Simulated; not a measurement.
# Li6Br3N: a trial structure relaxed

Where does Li6Br3N go from the start given, structure listed in a database for this formula (Cm, No. 8)?

Program: an electronic-structure code. Level of theory: DFT PBEsol, scalar-relativistic, plane waves, PAW. These are calculated values, not measurements.

## Step 1: The system as given

The structure is monoclinic, space group Cm (No. 8). The conventional cell has a = 8.972 Å, b = 8.932 Å, c = 6.389 Å, α = 90.00°, β = 134.42°, γ = 90.00°. Li (site symmetry m) has 1 N at 1.98 Å and 2 Li at 2.65 Å and 3 Br at 2.71 to 2.72 Å as nearest neighbours. Around Li (site symmetry 1) lie 1 N at 1.93 Å and 1 Br at 2.56 Å. Li (site symmetry m) is surrounded by 1 N at 1.95 Å and 4 Li at 2.73 to 2.79 Å and 3 Br at 2.74 to 2.84 Å. Li (site symmetry m) has 1 N at 1.95 Å and 3 Li at 2.70 to 2.75 Å and 3 Br at 2.70 to 2.79 Å as nearest neighbours. Around Li (site symmetry m) lie 1 N at 1.93 Å and 2 Li at 2.73 to 2.75 Å and 2 Br at 2.79 Å. Br (site symmetry 1) is surrounded by 6 Li at 2.70 to 3.03 Å. Br (site symmetry m) is surrounded by 5 Li at 2.56 to 2.79 Å. Around N (site symmetry m) lie 6 Li at 1.93 to 1.98 Å.

Coordinates:

```
CELL_PARAMETERS angstrom
4.48578 -4.46621 0.00000
4.48578 4.46621 0.00000
-4.47205 0.00000 4.56339
ATOMIC_POSITIONS crystal
Li 0.29586 0.29586 0.43052
Li 0.24699 0.81608 0.06570
Li 0.13859 0.13859 0.87272
Li 0.88782 0.88782 0.18235
Li 0.74060 0.74060 0.63395
Li 0.81608 0.24699 0.06570
Br 0.25068 0.75037 0.50102
Br 0.50144 0.50144 0.00346
Br 0.75037 0.25068 0.50102
N 0.01379 0.01379 0.02796
```

## Step 2: Quick check of gap, pressure and forces

Input file input.yaml:

```yaml
crystal:
  lattice:
    - [4.485783, -4.466213, 0.0]
    - [4.485783, 4.466213, 0.0]
    - [-4.47205, 0.0, 4.563386]
  atoms:
    - { symbol: Li, position: [0.29586, 0.29586, 0.430518] }
    - { symbol: Li, position: [0.246988, 0.816079, 0.065697] }
    - { symbol: Li, position: [0.138587, 0.138587, 0.872725] }
    - { symbol: Li, position: [0.887817, 0.887817, 0.182348] }
    - { symbol: Li, position: [0.740596, 0.740596, 0.633951] }
    - { symbol: Li, position: [0.816079, 0.246988, 0.065697] }
    - { symbol: Br, position: [0.250677, 0.750369, 0.501023] }
    - { symbol: Br, position: [0.501439, 0.501439, 0.00346] }
    - { symbol: Br, position: [0.750369, 0.250677, 0.501023] }
    - { symbol: "N", position: [0.013788, 0.013788, 0.027959] }
basis:
  ecutwfc: 420
kpoints:
  mp_grid: { grid: [4, 4, 4] }
hamiltonian:
  xc: pbesol
scf:
  occupations: { method: gaussian, width: 0.1 }
  lower_state_search: "off"
output:
  forces: true
  stress: true
  eigenvalues: true
```

The run is started by

```sh
$ dft run input.yaml --threads 1 --pin off --max-ram 2560MiB --backend cpu --events-out ev --progress --plain --runs-dir out
```

Output, cut to the lines that bear on the results:

```text
[...]
SCF converged after 7 iterations
Free energy (F): -9816.702776 eV
[...]
E sigma→0 (E₀):  -9816.702776 eV
Fermi energy:    3.953054 eV
[...]
--- Forces (eV/Å), atoms counted from 1 ---
  atom   1  Li    -0.06577244    -0.00000000    -0.16541067
  atom   2  Li     0.00121995     0.17501416    -0.04619780
  atom   3  Li    -0.14602043     0.00000000     0.04423046
  atom   4  Li     0.14414525    -0.00000000    -0.07723989
  atom   5  Li     0.03966192     0.00000000     0.10956592
  atom   6  Li     0.00121995    -0.17501416    -0.04619780
  atom   7  Br     0.00082037    -0.00384451    -0.00166429
  atom   8  Br     0.01135298     0.00000000     0.02285505
[...]
--- Stress (GPa, compression-positive) ---
       -1.605561       0.000000      -0.007940
        0.000000      -1.667248      -0.000000
       -0.007939      -0.000000      -1.616189
  P = ⅓ Tr σ = -1.6297 GPa (-16.297 kbar)
--- Band table (eV; the first three rows and the last of 24) ---
[...]
```

Wall time 9.7 s (1 thread of Arm Neoverse V2, shared host); peak memory 0.41 GiB.

The probe gives pressure -1.6 GPa, largest force 0.18 eV/Å, gap on this mesh 2.02 eV. The gap decides the next run's mesh: 6×6×6 points and a smearing of 0.02 eV.

## Step 3: Relaxing cell and atoms

Changes to input.yaml since step 2:

```diff
@@ -19,3 +19,3 @@
 kpoints:
-  mp_grid: { grid: [4, 4, 4] }
+  mp_grid: { grid: [6, 6, 6] }
 hamiltonian:
@@ -23,4 +23,3 @@
 scf:
-  occupations: { method: gaussian, width: 0.1 }
-  lower_state_search: "off"
+  occupations: { method: gaussian, width: 0.02 }
 output:
@@ -29 +28,6 @@
   eigenvalues: true
+relax:
+  adjacent_minimum: "off"
+  f_tol: 0.01
+  max_steps: 80
+  cell: { stress_tol: 0.05 }
```

The run is started by

```sh
$ dft run input.yaml --threads 1 --pin off --max-ram 2560MiB --backend cpu --events-out ev --progress --plain --runs-dir out
```

Output:

```text
Warning: RAYON_NUM_THREADS=1 ignored (pool sized by the plan → 1); use --threads N
Engine: dft, aarch64-unknown-linux-gnu
Pseudopotentials: kind: paw
Pseudopotential: Li, paw, valence charge 3, recommended cutoff 420 eV (normal), Li.paw
Pseudopotential: Br, paw, valence charge 7, recommended cutoff 420 eV (normal), Br.paw
Pseudopotential: N, paw, valence charge 5, recommended cutoff 420 eV (normal), N.paw
Functional definition: PBEsol
  exchange = pbesol_x
  correlation = pbesol_c
Crystal: 10 atoms, lattice volume = 182.850 Å³
Basis set: ecut = 420 eV, 3579 PW (Γ), exchange–correlation on 90×90×90 points (8 copies of the dense FFT grid, shifted against one another)
Bands: 32, of which v1, the nominal top of the filled ones, is band 22 counted from 1 (21 counted from 0)
Symmetry: 2 space group operations
Space group: Cm (ITA 8), of the structure as read, at distance tolerance 5.7e-5 Å
k-points: 68 of 216 (time reversal used)
Non-local potential: Li, projectors of the file, l = 0: 3, l = 1: 2, l = 2: 1
Non-local potential: Br, projectors of the file, l = 0: 2, l = 1: 2, l = 2: 2
Non-local potential: N, projectors of the file, l = 0: 2, l = 1: 2, l = 2: 1
PAW form: soft (Blöchl's): semilocal exchange-correlation on the pseudo side does not see the compensation charge
PAW frozen core: Br, regenerated for the run's functional, and the local potential with it (the file was generated under x = pbe(κ = 0.804, μ = 0.2195149727645171), c = pbe(β = 0.06672455060314922))
PAW frozen core: N, regenerated for the run's functional, and the local potential with it (the file was generated under x = pbe(κ = 0.804, μ = 0.2195149727645171), c = pbe(β = 0.06672455060314922))
PAW one-centre angular grid: Li, 110 points (default); XC on 64 Gauss nodes
PAW one-centre angular grid: Br, 110 points (default); XC on 64 Gauss nodes
PAW one-centre angular grid: N, 110 points (default); XC on 64 Gauss nodes
Initial density: superposition of atomic densities (neutral atoms: chi_scale 0, normalization atom), corrected by the library's trained network
Initial wavefunctions: pseudopotential atomic-orbital guess
Functional: x = pbesol(κ = 0.804, μ = 0.12345679012345678), c = pbesol(β = 0.046)
SCF iter   1: F=—  HF=-9816.707686 eV  |F-HF|=—  |Δ(HF+E_count)|=         —  Δρ=2.69e-3  dr2=1.51e-2  ethr=1.77e-3  ⟨swp⟩=7.7  Hψ=11849  notcnv=0  defer=15
preconditioner: auto → Resta (q_TF=auto, 2.152 Å⁻¹)  ε∞=3.1  [insulator: Δε(μ)=1.977 eV  Ē_g=10.661 eV  σ=0.020 eV  W_gap=1.00  n_scr=26 (ndim 8)  ℏωp=15.5 eV  f_vac=0.000  D(μ)=0.00/eV (n_scr^D=0)  ε∞_Penn≈3.1]
SCF iter   2: F=—  HF=-9816.703578 eV  |F-HF|=—  |Δ(HF+E_count)|=   4.11e-3  Δρ=1.30e-3  dr2=4.39e-3  ethr=3.43e-5  ⟨swp⟩=2.5  Hψ=4167  notcnv=0  defer=264
SCF iter   3: F=—  HF=-9816.702820 eV  |F-HF|=—  |Δ(HF+E_count)|=   7.58e-4  Δρ=3.04e-4  dr2=1.30e-4  ethr=9.97e-6  ⟨swp⟩=2.2  Hψ=3568  notcnv=0  defer=264
SCF iter   4: F=—  HF=-9816.702854 eV  |F-HF|=—  |Δ(HF+E_count)|=   3.41e-5  Δρ=1.02e-4  dr2=2.89e-5  ethr=2.96e-7  ⟨swp⟩=2.1  Hψ=2841  notcnv=0  defer=264
SCF iter   5: F=—  HF=-9816.702927 eV  |F-HF|=—  |Δ(HF+E_count)|=   7.32e-5  Δρ=1.89e-5  dr2=9.14e-7  ethr=6.56e-8  ⟨swp⟩=2.0  Hψ=2787  notcnv=0  defer=264
SCF iter   6: F=-9816.702928 eV  HF=-9816.702928 eV  |F-HF|=1.47e-9  |Δ(HF+E_count)|=   6.25e-7  Δρ=5.48e-6  dr2=7.44e-8  ethr=2.27e-10  ⟨swp⟩=11.0  Hψ=11492  notcnv=0
SCF 1 converged in 6 iterations: F = -9816.702928 eV  dr2 = 7.44e-8
relax step   1: F+E_penalty+E_count = -9816.70292772 eV  Δ(F+E_penalty+E_count) = +0.000e0 eV  max|allowed force component| = 1.749e-1 eV/Å  Δτ_max = 0.0000 Å  P = -1.630 GPa  Ω = 182.850 Å³  (6 SCF iters, dr2 threshold 1.00e-7 eV, accepted)
Crystal: 10 atoms, lattice volume = 173.002 Å³
Basis set: ecut = 420 eV, 3407 PW (Γ), exchange–correlation on 90×90×90 points (8 copies of the dense FFT grid, shifted against one another)
Initial density: handed on by an earlier stage of this run
Initial wavefunctions: those handed on with the density
iter 1 solved again at ethr=2.77e-4 eV; its pass at ethr=3.10e-3 eV (dr2=1.22e-1 eV) is discarded
SCF iter   1: F=—  HF=-9816.788925 eV  |F-HF|=—  |Δ(HF+E_count)|=         —  Δρ=5.54e-3  dr2=1.22e-1  ethr=2.77e-4  ⟨swp⟩=2.2  Hψ=11191  notcnv=0
preconditioner: auto → Resta (q_TF=auto, 2.172 Å⁻¹)  ε∞=3.2  [insulator: Δε(μ)=2.421 eV  Ē_g=10.879 eV  σ=0.020 eV  W_gap=1.00  n_scr=26 (ndim 8)  ℏωp=16.0 eV  f_vac=0.000  D(μ)=0.00/eV (n_scr^D=0)  ε∞_Penn≈3.2]
SCF iter   2: F=—  HF=-9816.766205 eV  |F-HF|=—  |Δ(HF+E_count)|=   2.27e-2  Δρ=1.95e-3  dr2=2.40e-2  ethr=2.77e-4  ⟨swp⟩=2.0  Hψ=3014  notcnv=0
SCF iter   3: F=—  HF=-9816.758987 eV  |F-HF|=—  |Δ(HF+E_count)|=   7.22e-3  Δρ=5.73e-4  dr2=1.81e-3  ethr=5.44e-5  ⟨swp⟩=2.0  Hψ=3129  notcnv=0  defer=271
SCF iter   4: F=—  HF=-9816.758419 eV  |F-HF|=—  |Δ(HF+E_count)|=   5.68e-4  Δρ=1.47e-4  dr2=5.17e-5  ethr=4.11e-6  ⟨swp⟩=2.8  Hψ=2789  notcnv=0  defer=271
SCF iter   5: F=—  HF=-9816.758476 eV  |F-HF|=—  |Δ(HF+E_count)|=   5.72e-5  Δρ=2.09e-5  dr2=1.01e-6  ethr=1.17e-7  ⟨swp⟩=2.0  Hψ=2789  notcnv=0  defer=271
SCF iter   6: F=-9816.758477 eV  HF=-9816.758477 eV  |F-HF|=1.52e-8  |Δ(HF+E_count)|=   6.29e-7  Δρ=3.51e-6  dr2=2.56e-8  ethr=2.27e-9  ⟨swp⟩=9.4  Hψ=11782  notcnv=0
SCF 2 converged in 6 iterations: F = -9816.758477 eV  dr2 = 2.56e-8
relax step   2: F+E_penalty+E_count = -9816.75847665 eV  Δ(F+E_penalty+E_count) = -5.555e-2 eV  max|allowed force component| = 1.608e-1 eV/Å  Δτ_max = 0.0319 Å  P = -0.331 GPa  Ω = 173.002 Å³  energy of the carried Pulay correction = +3.903e-3 eV  (6 SCF iters, dr2 threshold 1.00e-6 eV, accepted)
Crystal: 10 atoms, lattice volume = 171.631 Å³
Basis set: ecut = 420 eV, 3371 PW (Γ), exchange–correlation on 90×90×90 points (8 copies of the dense FFT grid, shifted against one another)
iter 1 solved again at ethr=1.79e-4 eV; its pass at ethr=3.10e-3 eV (dr2=7.88e-2 eV) is discarded
SCF iter   1: F=—  HF=-9816.784956 eV  |F-HF|=—  |Δ(HF+E_count)|=         —  Δρ=5.30e-3  dr2=7.84e-2  ethr=1.79e-4  ⟨swp⟩=2.5  Hψ=9057  notcnv=0
preconditioner: auto → Resta (q_TF=auto, 2.175 Å⁻¹)  ε∞=3.2  [insulator: Δε(μ)=2.461 eV  Ē_g=10.928 eV  σ=0.020 eV  W_gap=1.00  n_scr=26 (ndim 8)  ℏωp=16.0 eV  f_vac=0.000  D(μ)=0.00/eV (n_scr^D=0)  ε∞_Penn≈3.2]
SCF iter   2: F=—  HF=-9816.772106 eV  |F-HF|=—  |Δ(HF+E_count)|=   1.29e-2  Δρ=1.59e-3  dr2=1.01e-2  ethr=1.78e-4  ⟨swp⟩=2.0  Hψ=3285  notcnv=0
SCF iter   3: F=—  HF=-9816.769908 eV  |F-HF|=—  |Δ(HF+E_count)|=   2.20e-3  Δρ=3.95e-4  dr2=6.58e-4  ethr=2.30e-5  ⟨swp⟩=2.0  Hψ=3082  notcnv=0
SCF iter   4: F=—  HF=-9816.769712 eV  |F-HF|=—  |Δ(HF+E_count)|=   1.97e-4  Δρ=7.90e-5  dr2=1.44e-5  ethr=1.50e-6  ⟨swp⟩=2.0  Hψ=3482  notcnv=0
iter 5 did not close the SCF: its close was put off for the readings that it lacked (scf_convergence_deferred on its scf_iter line)
SCF iter   5: F=-9816.769713 eV  HF=-9816.769713 eV  |F-HF|=3.40e-9  |Δ(HF+E_count)|=   1.64e-6  Δρ=1.21e-5  dr2=3.58e-7  ethr=3.26e-8  ⟨swp⟩=2.2  Hψ=2782  notcnv=0
SCF iter   6: F=-9816.769713 eV  HF=-9816.769713 eV  |F-HF|=5.71e-9  |Δ(HF+E_count)|=   1.05e-7  Δρ=2.07e-6  dr2=7.30e-9  ethr=8.14e-10  ⟨swp⟩=7.0  Hψ=10717  notcnv=0
SCF 3 converged in 6 iterations: F = -9816.769713 eV  dr2 = 7.30e-9
relax step   3: F+E_penalty+E_count = -9816.76971347 eV  Δ(F+E_penalty+E_count) = -1.124e-2 eV  max|allowed force component| = 6.169e-2 eV/Å  Δτ_max = 0.0315 Å  P = +0.172 GPa  Ω = 171.631 Å³  energy of the carried Pulay correction = +4.464e-3 eV  (6 SCF iters, dr2 threshold 1.00e-6 eV, accepted)
[... 12 lines left out ...]
relax step   4: F+E_penalty+E_count = -9816.77228106 eV  Δ(F+E_penalty+E_count) = -2.568e-3 eV  max|allowed force component| = 2.985e-2 eV/Å  Δτ_max = 0.0220 Å  P = +0.094 GPa  Ω = 171.629 Å³  energy of the carried Pulay correction = +4.464e-3 eV  (6 SCF iters, dr2 threshold 2.38e-7 eV, accepted)
[... 11 lines left out ...]
relax step   5: F+E_penalty+E_count = -9816.77655437 eV  Δ(F+E_penalty+E_count) = -4.273e-3 eV  max|allowed force component| = 1.125e-2 eV/Å  Δτ_max = 0.0748 Å  P = +0.001 GPa  Ω = 171.721 Å³  energy of the carried Pulay correction = +4.427e-3 eV  (6 SCF iters, dr2 threshold 7.00e-8 eV, accepted)
[... 11 lines left out ...]
relax step   6: F+E_penalty+E_count = -9816.77709734 eV  Δ(F+E_penalty+E_count) = -5.430e-4 eV  max|allowed force component| = 3.573e-3 eV/Å  Δτ_max = 0.0279 Å  P = -0.003 GPa  Ω = 171.678 Å³  energy of the carried Pulay correction = +4.444e-3 eV  (6 SCF iters, dr2 threshold 7.91e-9 eV, accepted)
[... 12 lines left out ...]
relax step   7: F+E_penalty+E_count = -9816.77716435 eV  Δ(F+E_penalty+E_count) = -6.701e-5 eV  max|allowed force component| = 6.713e-3 eV/Å  Δτ_max = 0.0159 Å  P = +0.002 GPa  Ω = 171.659 Å³  energy of the carried Pulay correction = +4.452e-3 eV  (7 SCF iters, accepted)
Initial wavefunctions: pseudopotential atomic-orbital guess (no wavefunctions were taken with the density)
iter 1 solved again at ethr=1.64e-6 eV; its pass at ethr=3.10e-3 eV (dr2=7.22e-4 eV) is discarded
SCF iter   1: F=—  HF=-9816.773720 eV  |F-HF|=—  |Δ(HF+E_count)|=         —  Δρ=1.09e-4  dr2=3.20e-6  ethr=1.64e-6  ⟨swp⟩=3.8  Hψ=17802  notcnv=0  defer=1
eigensolver tolerance schedule: the retry pair's looser diagonalisation over-reported the residual by 224.71 of it (diagonalisation noise at 0.14 of the residual, at the tolerance the schedule requests for it); recorded, not acted on — ethr = c·dr2/N_el stays at c = 1.0e-1
preconditioner: auto → Resta (q_TF=auto, 2.174 Å⁻¹)  ε∞=3.2  [insulator: Δε(μ)=2.236 eV  Ē_g=10.888 eV  σ=0.020 eV  W_gap=1.00  n_scr=26 (ndim 8)  ℏωp=16.0 eV  f_vac=0.000  D(μ)=0.00/eV (n_scr^D=0)  ε∞_Penn≈3.2]
SCF iter   2: F=—  HF=-9816.773776 eV  |F-HF|=—  |Δ(HF+E_count)|=   5.64e-5  Δρ=5.35e-5  dr2=5.45e-7  ethr=7.27e-9  ⟨swp⟩=2.3  Hψ=3376  notcnv=0  defer=1
SCF iter   3: F=—  HF=-9816.773779 eV  |F-HF|=—  |Δ(HF+E_count)|=   2.64e-6  Δρ=7.91e-6  dr2=1.24e-8  ethr=1.24e-9  ⟨swp⟩=2.0  Hψ=3068  notcnv=0  defer=1
SCF iter   4: F=—  HF=-9816.773779 eV  |F-HF|=—  |Δ(HF+E_count)|=   6.35e-8  Δρ=3.72e-7  dr2=1.54e-10  ethr=2.82e-11  ⟨swp⟩=2.0  Hψ=3076  notcnv=0  defer=1
iter 5 did not close the SCF: its close was put off for the readings that it lacked (scf_convergence_deferred on its scf_iter line)
SCF iter   5: F=-9816.773779 eV  HF=-9816.773779 eV  |F-HF|=7.28e-12  |Δ(HF+E_count)|=  1.00e-10  Δρ=4.63e-8  dr2=5.82e-12  ethr=1.00e-12  ⟨swp⟩=1.9  Hψ=2410  notcnv=0  defer=1
SCF iter   6: F=-9816.773779 eV  HF=-9816.773779 eV  |F-HF|=5.46e-12  |Δ(HF+E_count)|=    0.00e0  Δρ=9.45e-9  dr2=2.08e-13  ethr=1.00e-12  ⟨swp⟩=3.2  Hψ=7010  notcnv=0
SCF 8 converged in 6 iterations: F = -9816.773779 eV  dr2 = 2.08e-13
relax step   8: F+E_penalty+E_count = -9816.77377865 eV  Δ(F+E_penalty+E_count) = +3.386e-3 eV  max|allowed force component| = 6.691e-3 eV/Å  Δτ_max = 0.0000 Å  P = -0.022 GPa  Ω = 171.659 Å³  stress off target by 2.81e-2 GPa  SCF on the basis re-selected at this cell (its energy is not comparable with the rows above)  (6 SCF iters)
basis re-selected at this cell: Δ(F+E_penalty+E_count) = +3.386e-3 eV, ΔP = -0.024 GPa vs the last step (what re-selecting the basis moved, of the pressure what is left beyond the Pulay correction that the steps carried, after the strain that the cell walked since its last selection, with what the two solves' SCF thresholds leave and, on support functions, any second-order correction that the steps lacked; it is no measure of the basis error at this ecutwfc). This SCF's stress stands 2.81e-2 GPa from its target on what of the cell is left free (relax.cell.stress_tol is 5.00e-2 GPa) and its largest allowed force component is 6.69e-3 eV/Å (relax.f_tol is 1.00e-2 eV/Å): within both
SCF converged after 6 iterations
Free energy (F): -9816.773779 eV
Harris-Foulkes:  -9816.773779 eV  (|F-HF|=5.46e-12)
Internal energy: -9816.773779 eV  (E = F + TS)
E sigma→0 (E₀):  -9816.773779 eV
Fermi energy:    4.511229 eV
--- Per-component energies (eV) ---
  E_band       = -559.248870
  E_kinetic    = 665.242758
  E_local      = -1645.840590  (includes V_loc(G=0)·N_el)
  E_nonlocal   = 59.218547
  E_hartree    = 480.132543
  E_xc         = -910.839339
  E_vxc        = -474.142789  (∫ρ·V_xc dr)
  E_paw        = -6848.387352  (= ΣΔE_a)
  E_vpaw       = -123.992035  (= ΣTr[D̂ρ^β])
  E_aug_tail   = 0.000147  (compensation charges beyond the density's cutoff)
  E_ewald      = -1616.605403
  E_core_change = 0.304910  (= ΣΔE_core)
  E_smearing   = -0.000000  (= −TS)
  E_closure    = -0.000000  (closes the sum)
  Σ components = -9816.773779   (vs F -9816.773779, Δ=0.00e0)
--- Forces (eV/Å), atoms counted from 1 ---
  atom   1  Li    -0.00118915    -0.00000000     0.00047820
  atom   2  Li    -0.00089466     0.00343594     0.00121752
  atom   3  Li     0.00279752    -0.00000000    -0.00448611
  atom   4  Li     0.00067103     0.00000000     0.00669149
  atom   5  Li    -0.00157467     0.00000000    -0.00476684
  atom   6  Li    -0.00089466    -0.00343594     0.00121752
  atom   7  Br    -0.00224150    -0.00327495     0.00212410
  atom   8  Br     0.00288165    -0.00000000    -0.00177749
  atom   9  Br    -0.00224150     0.00327495     0.00212410
  atom  10  N      0.00268595     0.00000000    -0.00282248
  max |Σ_I F_I| component: 2.37e-8 eV/Å
--- Stress (GPa, compression-positive) ---
       -0.027456       0.000000      -0.003362
        0.000000      -0.028077      -0.000000
       -0.003360      -0.000000      -0.011829
  P = ⅓ Tr σ = -0.0225 GPa (-0.225 kbar)
--- Band table (eV; the first three rows and the last of 68) ---
  k-point 0: bands = ["-40.8560", "-40.8304", "-40.8300", "-40.8189", "-40.8057", "-40.7974", "-12.2101", "-11.5408", "-11.5320", "-7.2127", "-0.9312", "-0.7589", "-0.7577", "-0.6475", "-0.4026", "-0.4006", "0.3969", "0.6909", "0.6933", "3.1939", "3.1962", "3.2564", "5.6293", "6.9434", "7.2719", "9.5186", "9.5239", "9.8269", "9.8332", "9.9275", "10.0070", "11.6128"]
  k-point 1: bands = ["-40.8553", "-40.8310", "-40.8306", "-40.8183", "-40.8057", "-40.7974", "-12.1803", "-11.5623", "-11.5478", "-7.2183", "-1.0882", "-1.0589", "-0.7407", "-0.3144", "-0.2847", "-0.1811", "0.4609", "0.5047", "0.7472", "3.0441", "3.1570", "3.2725", "6.1542", "7.2671", "7.5391", "8.5673", "9.0205", "9.1149", "9.5283", "10.4145", "10.4929", "10.9428"]
  k-point 2: bands = ["-40.8538", "-40.8322", "-40.8319", "-40.8174", "-40.8057", "-40.7973", "-12.1125", "-11.6136", "-11.5791", "-7.2298", "-1.3592", "-1.2641", "-0.6622", "-0.0697", "-0.0178", "0.1348", "0.3355", "0.5701", "0.7544", "2.9387", "3.1411", "3.3394", "6.9588", "7.0519", "7.7506", "7.9424", "8.3496", "8.7860", "9.4517", "10.2535", "10.3761", "10.6321"]
  k-point 67: bands = ["-40.8530", "-40.8328", "-40.8325", "-40.8169", "-40.8057", "-40.7973", "-12.0721", "-11.6460", "-11.5942", "-7.2356", "-1.4566", "-1.3502", "-0.4898", "-0.3761", "0.1367", "0.4745", "0.4891", "0.5607", "0.6597", "2.9409", "3.1729", "3.3929", "6.3491", "7.1356", "7.6155", "8.1871", "8.5489", "8.6872", "9.6231", "9.8658", "10.3558", "10.3610"]
--- Relaxed structure (7 steps of the walk, 7 accepted, 1 SCFs on fresh bases) ---
  F+E_penalty+E_count = -9816.77377865 eV   max|allowed force component| = 6.691e-3 eV/Å   (the final SCF, on the basis selected at the relaxed cell)
  cell:  # Å, volume = 171.6586 Å³
    - [4.396780353569452, -4.4420444213203245, -0.007065927982187559]
    - [4.396780353569452, 4.4420444213203245, -0.007065927982187568]
    - [-4.3905079976029135, -1.722300233723632e-17, 4.401640919905539]
  atoms:
    - { symbol: Li, position: [0.2940566776475561, 0.2940566776475561, 0.43487131402548823] }
    - { symbol: Li, position: [0.2275036744791289, 0.8011698527907647, 0.02864576990829871] }
    - { symbol: Li, position: [0.14077546510670924, 0.14077546510670924, 0.8755116180034006] }
    - { symbol: Li, position: [0.8873716943880023, 0.8873716943880023, 0.18112605447530084] }
    - { symbol: Li, position: [0.7346143150987967, 0.7346143150987967, 0.6223399343889572] }
    - { symbol: Li, position: [0.8011698527907647, 0.2275036744791289, 0.02864576990829869] }
    - { symbol: Br, position: [0.2640632958500188, 0.7642718047559193, 0.5280888635182295] }
    - { symbol: Br, position: [0.5141229341831611, 0.5141229341831611, 0.028501666413101708] }
    - { symbol: Br, position: [0.7642718047559193, 0.2640632958500188, 0.5280888635182295] }
    - { symbol: N, position: [0.014250285699943533, 0.014250285699943533, 0.028581145840695547] }
```

Wall time 4.4 min (1 thread of Arm Neoverse V2, shared host); peak memory 0.6 GiB.

Step by step:

| step | E - E(step 1) (eV/cell) | largest force component (eV/Å) | pressure (GPa) | volume (Å³) |
| --- | --- | --- | --- | --- |
| 1 | 0.0000 | 0.1749 | -1.63 | 182.85 |
| 2 | -0.0555 | 0.1608 | -0.33 | 173.00 |
| 3 | -0.0668 | 0.0617 | 0.17 | 171.63 |
| 4 | -0.0694 | 0.0299 | 0.09 | 171.63 |
| 5 | -0.0736 | 0.0113 | 0.00 | 171.72 |
| 6 | -0.0742 | 0.0036 | 0.00 | 171.68 |
| 7 | -0.0742 | 0.0067 | 0.00 | 171.66 |
| 8 | -0.0709 | 0.0067 | -0.02 | 171.66 |

Step 1 is the start. Step 8 repeats the geometry before it on a plane-wave basis chosen anew for that cell, so its energy need not be comparable with the rows above.

Lengths and angles in the start's conventional setting:

|  | before | after | change |
| --- | --- | --- | --- |
| a (Å) | 8.972 | 8.794 | -2.0 % |
| b (Å) | 8.932 | 8.884 | -0.5 % |
| c (Å) | 6.389 | 6.217 | -2.7 % |
| β (°) | 134.42 | 135.02 | +0.4 % |
| volume (Å³/atom) | 18.28 | 17.17 | -6.1 % |
| shortest distance (Å) | 1.925 | 1.894 | -1.6 % |
| space group (0.01 Å) | Cm | I4/m | changed |

Forces and stress were held to the start's 2 operations: a distortion of lower symmetry was not tested.

(Continued in part 2 of 2.)
